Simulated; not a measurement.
# LaLu3O6: one candidate of a structure search, part 4 of 4

Aim: relax a trial structure of LaLu3O6 and see where it ends.

DFT PBE, scalar-relativistic, plane waves, PAW. The steps go on from the part before.

## (5) Changed: ecutwfc 14.7 Ry, mixing.algorithm broyden, mixing.beta 0.3, mixing.ndim 2

input.yaml reads:

```yaml
crystal:
  lattice:
    - [3.6902543069, 0.0, 0.0]
    - [-1.8451271535, 3.1958539762, 0.0]
    - [0.0, 0.0, 11.8190743833]
  atoms:
    - { symbol: La, position: [0.6666666667, 0.3333333333, 0.8822549474] }
    - { symbol: Lu, position: [0.6666666667, 0.3333333333, 0.3790815357] }
    - { symbol: Lu, position: [0.3333333333, 0.6666666667, 0.140053676] }
    - { symbol: Lu, position: [0.3333333333, 0.6666666667, 0.6194381656] }
    - { symbol: O, position: [0.6666666667, 0.3333333333, 0.1819501118] }
    - { symbol: O, position: [0.6666666667, 0.3333333333, 0.6603985324] }
    - { symbol: O, position: [0.3333333333, 0.6666666667, 0.3259724906] }
    - { symbol: O, position: [0.3333333333, 0.6666666667, 0.8097593933] }
    - { symbol: O, position: [0.0, 0.0, 0.0099364087] }
    - { symbol: O, position: [0.0, 0.0, 0.4911547383] }
basis:
  ecutwfc: "14.7 Ry"
kpoints:
  mp_grid: { grid: [6, 6, 2] }
hamiltonian:
  xc: pbe
scf:
  occupations: { method: gaussian, width: 0.02 }
  mixing: { algorithm: broyden, beta: 0.3, ndim: 2 }
output:
  forces: true
  eigenvalues: true
  stress: true
```

Command:

```bash
$ dft run input.yaml --threads 4 --pin off --max-ram 8192MiB --backend cpu --events-out ev --progress --plain --runs-dir out
```

Output, cut to the lines that bear on the results:

```text
Warning: basis.ecutwfc = 200.00368890801178 eV is below the records' recommended 420 eV, and the density's cutoff is lower with it unless basis.ecutrho_ratio is high enough to keep the records' density cutoff: compare with a run at a higher cutoff
Warning: RAYON_NUM_THREADS=4 ignored (pool sized by the plan → 4); use --threads N
[...]
Pseudopotentials: kind: paw
Pseudopotential: La, paw, valence charge 11, recommended cutoff 420 eV (normal), La.paw
Pseudopotential: Lu, paw, valence charge 25, recommended cutoff 420 eV (normal), Lu.paw
[...]
  atom   2  Lu     0.00000000     0.00000000     0.63708720
  atom   3  Lu     0.00000000    -0.00000000    -0.66374766
  atom   4  Lu     0.00000000    -0.00000000    -0.30534559
  atom   5  O     -0.00000000     0.00000000     0.12854400
  atom   6  O     -0.00000000     0.00000000    -0.30670504
  atom   7  O      0.00000000    -0.00000000     0.44503302
  atom   8  O      0.00000000    -0.00000000     1.06105609
[...]
--- Stress (GPa, compression-positive) ---
        4.829786      -0.000000      -0.000000
       -0.000000       4.829786       0.000000
       -0.000000       0.000000       5.844311
  P = ⅓ Tr σ = 5.1680 GPa (51.680 kbar)
--- Band table (eV; the first three rows and the last of 14) ---
[...]
```

Wall time 2.7 s (4 threads of Arm Neoverse V1, shared host); peak memory 0.32 GiB.

```csv
run,ending,energy change,pressure (GPa),gap (eV),force (eV/Å),cycles,time
step 4,converged,0,0.0,3.89,0.00,-,26 s
variant,converged,+6.28 eV/atom,5.2,3.61,1.06,18,2.7 s
```

Changing the cutoff and mixing moves the energy by +6.28 eV/atom, and the pressure goes from 0.0 to 5.2 GPa, the gap on the mesh goes from 3.89 to 3.61 eV and the largest force goes from 0.00 to 1.06 eV/Å. The lower cutoff gives the higher energy: the smaller basis describes the state less well. The log warns that the cutoff is under what these potentials recommend, so the shift is basis error. These settings are too coarse to quote as the system's properties.

## (6) Summary of results

This closing draws on all 4 parts. Changes of volume or cell count from the first structure of part 1.

| quantity | value |
| --- | --- |
| symmetry at the end (tolerance 0.02 Å) | space group P3m1 (No. 156) |
| conventional cell | a = 3.690 Å, b = 3.690 Å, c = 11.819 Å, α = 90.00°, β = 90.00°, γ = 120.00° |
| volume | 13.94 Å³/atom |
| energy over the elements (uncorrected; H, N, O, F and Cl as molecules) | -3.38 eV/atom |
| gap on the mesh | 3.89 eV |

What this shows: The space group P3m1 (No. 156) is kept, and the volume per atom shrinks by 10.6 % from the first guess. It lies below the elements, which doesn't yet make it stable: competing phases were not computed in this session. No finished test with a distortion of lower symmetry is shown, so the end may be a saddle point. Spin-orbit coupling is left out, which matters for the bands of La, Lu.
